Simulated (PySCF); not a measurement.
**Am⁵⁷⁺, Am⁵⁸⁺: ionisation energy in even-tempered 18s14p8d4f3g**

Wanted: the ionisation energy of americium, up a ladder of methods.

The numbers are computed with PySCF 2.14.0 (unrestricted determinants in a Gaussian basis, no spin-orbit coupling in the energies), except any that are marked as measured or tabulated.

## Step 1: What is computed

```
Element                                   : americium (Z = 95)
Basis                                     : an even-tempered Gaussian basis (18 s from 8.6 bohr⁻², ratio 2.5; 14 p from 11 bohr⁻², ratio 2.5; 8 d from 11 bohr⁻², ratio 2.5; 4 f from 45 bohr⁻², ratio 2.7; 3 g from 68 bohr⁻², ratio 2.7)
Hamiltonian                               : scalar relativity by spin-free X2C-1e
State 1                                   : Am⁵⁷⁺: [Kr] 4d2, high-spin 3F determinant
State 2                                   : Am⁵⁸⁺: [Kr] 4d1, 2D determinant
Methods                                   : CCSD(T)
Core shells frozen in the correlated runs : outer shells: [Ar] 3d10 (for Am⁵⁷⁺)
```

Outer shells as boxes (Hund's rule):

Am57+ [Kr] 4d2
```
[Kr] core
4d [↑ ][↑ ][  ][  ][  ]
```

Am58+ [Kr] 4d1
```
[Kr] core
4d [↑ ][  ][  ][  ][  ]
```

One driver process ran all states and methods and kept the integrals in memory. Each run is shown as a PySCF script that sums up its settings (the driver passes frozen orbitals as a list and adds second-order terms of double hybrids); the logs are those of the runs themselves. The driver starts from symmetry-adapted Hartree-Fock orbitals, holds the occupation by maximum overlap and uses a logarithmic radial grid for functionals, so a plain start would take other cycles.

It was started by

```
OMP_NUM_THREADS=1 python atomrun2.py TASK.json OUT
```

The integrals over 155 functions and the set-up took 1.2 s of CPU time.

## Step 2: Am⁵⁷⁺, at CCSD(T) (outer shells)

CCSD(T) (outer shells):

The input, input.py:

```python
from pyscf import gto, scf, dft, mp, cc
mol = gto.M(atom="Am 0 0 0", charge=57, spin=2, symmetry="D2h",
            basis=gto.etbs([(0, 18, 8.6, 2.5), (1, 14, 11, 2.5), (2, 8, 11, 2.5), (3, 4, 45, 2.7), (4, 3, 68, 2.7)]),
            nucmod="G")
mf = scf.UHF(mol).sfx2c1e()
mf.irrep_nelec = {'Ag': (7, 6), 'B1g': (2, 1), 'B2g': (1, 1), 'B3g': (1, 1), 'B1u': (3, 3), 'B2u': (3, 3), 'B3u': (3, 3)}
mf.kernel()
mycc = cc.CCSD(mf, frozen=14).run()
mycc.ccsd_t()
```

Log:

```text
CC2 = 0
CCSD nocc = (np.int64(6), np.int64(4)), nmo = (105, 105)
frozen orbitals [[0, 1, 2, 3, 4, 5, 6, 7, 8, 9, 10, 11, 12, 13, 119, 120, 121, 122, 123, 124, 125, 126, 127, 128, 129, 130, 131, 132, 133, 134, 135, 136, 137, 138, 139, 140, 141, 142, 143, 144, 145, 146, 147, 148, 149, 150, 151, 152, 153, 154], [0, 1, 2, 3, 4, 5, 6, 7, 8, 9, 10, 11, 12, 13, 119, 120, 121, 122, 123, 124, 125, 126, 127, 128, 129, 130, 131, 132, 133, 134, 135, 136, 137, 138, 139, 140, 141, 142, 143, 144, 145, 146, 147, 148, 149, 150, 151, 152, 153, 154]]
max_cycle = 100
direct = 0
conv_tol = 1e-08
conv_tol_normt = 1e-06
diis_space = 8
diis_start_cycle = 0
Init t2, MP2 energy = -0.287001345645716
Init E_corr(UCCSD) = -0.287001345645878
cycle = 1  E_corr(UCCSD) = -0.300393245202998  dE = -0.0133918996  norm(t1,t2) = 0.0054888
cycle = 2  E_corr(UCCSD) = -0.301641608152544  dE = -0.00124836295  norm(t1,t2) = 0.000651967
cycle = 3  E_corr(UCCSD) = -0.30179712182572  dE = -0.000155513673  norm(t1,t2) = 9.4852e-05
cycle = 4  E_corr(UCCSD) = -0.301794912958231  dE = 2.20886749e-06  norm(t1,t2) = 3.48775e-06
cycle = 5  E_corr(UCCSD) = -0.301794914391358  dE = -1.43312689e-09  norm(t1,t2) = 1.04887e-07
UCCSD converged
E(UCCSD) = -27842.79298183481  E_corr = -0.3017949143913581
UCCSD(T) correction = -0.000758126422672967
```

Time after the integrals: 1.8 min (1 thread of Neoverse-V1, shared host).

CCSD correlation -0.30179 hartree, triples -0.00076; total -27842.793740. T1 = 0.000, largest double amplitude 0.017.

Spin-orbit coupling is strong in this species (close to jj coupling), so the high-spin LS determinant is a model state, not a physical level.

## Step 3: Am⁵⁸⁺, at CCSD(T) (outer shells)

CCSD(T) (outer shells):

The input, input.py:

```python
from pyscf import gto, scf, dft, mp, cc
mol = gto.M(atom="Am 0 0 0", charge=58, spin=1, symmetry="D2h",
            basis=gto.etbs([(0, 18, 8.6, 2.5), (1, 14, 11, 2.5), (2, 8, 11, 2.5), (3, 4, 45, 2.7), (4, 3, 68, 2.7)]),
            nucmod="G")
mf = scf.UHF(mol).sfx2c1e()
mf.irrep_nelec = {'Ag': (6, 6), 'B1g': (2, 1), 'B2g': (1, 1), 'B3g': (1, 1), 'B1u': (3, 3), 'B2u': (3, 3), 'B3u': (3, 3)}
mf.kernel()
mycc = cc.CCSD(mf, frozen=14).run()
mycc.ccsd_t()
```

Log:

```text
CC2 = 0
CCSD nocc = (np.int64(5), np.int64(4)), nmo = (105, 105)
frozen orbitals [[0, 1, 2, 3, 4, 5, 6, 7, 8, 9, 10, 11, 12, 13, 119, 120, 121, 122, 123, 124, 125, 126, 127, 128, 129, 130, 131, 132, 133, 134, 135, 136, 137, 138, 139, 140, 141, 142, 143, 144, 145, 146, 147, 148, 149, 150, 151, 152, 153, 154], [0, 1, 2, 3, 4, 5, 6, 7, 8, 9, 10, 11, 12, 13, 119, 120, 121, 122, 123, 124, 125, 126, 127, 128, 129, 130, 131, 132, 133, 134, 135, 136, 137, 138, 139, 140, 141, 142, 143, 144, 145, 146, 147, 148, 149, 150, 151, 152, 153, 154]]
max_cycle = 100
direct = 0
conv_tol = 1e-08
conv_tol_normt = 1e-06
diis_space = 8
diis_start_cycle = 0
Init t2, MP2 energy = -0.299875440866717
Init E_corr(UCCSD) = -0.299875440868012
cycle = 1  E_corr(UCCSD) = -0.313546457329091  dE = -0.0136710165  norm(t1,t2) = 0.00541113
cycle = 2  E_corr(UCCSD) = -0.314751906500182  dE = -0.00120544917  norm(t1,t2) = 0.00066189
cycle = 3  E_corr(UCCSD) = -0.314904832309728  dE = -0.00015292581  norm(t1,t2) = 0.000101713
cycle = 4  E_corr(UCCSD) = -0.314902099741053  dE = 2.73256868e-06  norm(t1,t2) = 3.36218e-06
cycle = 5  E_corr(UCCSD) = -0.31490209916494  dE = 5.76113324e-10  norm(t1,t2) = 1.0469e-07
UCCSD converged
E(UCCSD) = -27713.25533527774  E_corr = -0.3149020991649399
UCCSD(T) correction = -0.000878483538348256
```

Time after the integrals: 96 s (1 thread of Neoverse-V1, shared host).

CCSD correlation -0.31490 hartree, triples -0.00088; total -27713.256214. T1 = 0.000, largest double amplitude 0.020.

Spin-orbit coupling, absent here, splits the open shell strongly.

## Step 4: The energy differences

Ionisation energy: Am⁵⁷⁺ [Kr] 4d2 (3F) → Am⁵⁸⁺ [Kr] 4d1 (2D).

```
                method  value (eV)  less the reference (eV)
                   UHF      3525.3                    -37.7
    MP2 (outer shells)      3524.9                    -38.1
SCS-MP2 (outer shells)      3524.9                    -38.1
   CCSD (outer shells)      3524.9                    -38.1
CCSD(T) (outer shells)      3524.9                    -38.1
```

Reference: 3563 ± 6 eV (theoretical estimate listed by NIST; NIST Atomic Spectra Database, ionization energies). Spin-orbit coupling is strong in these open shells (close to jj coupling). The scalar numbers leave it out, so it can dominate the gap to the real levels. For this ion Breit and QED terms and the two-electron picture change, all absent here, are large against electron correlation.

The runs at UHF, MP2 (outer shells) are not shown; their differences are listed all the same.

## Step 5: Results

```
                quantity                                                             value
ionisation energy, Am⁵⁷⁺  UHF 3525.3, CCSD(T) (outer shells) 3524.9 eV; reference 3563 ± 6
```

Each level's miss (mean over 1 difference):

```
                method  mean absolute miss against CCSD(T) (outer shells) (eV)
                   UHF                                                   0.360
    MP2 (outer shells)                                                   0.010
SCS-MP2 (outer shells)                                                   0.016
   CCSD (outer shells)                                                   0.003
CCSD(T) (outer shells)                                                   0.000
```

**Reading.** The methods span 0.360 eV, from CCSD(T) (outer shells) (3524.9) to UHF (3525.3). The reference is uncertain or not like for like (spin-orbit coupling or other relativistic terms), so no ranking of close methods is drawn. All values hold for this basis alone; no basis-set limit was taken.
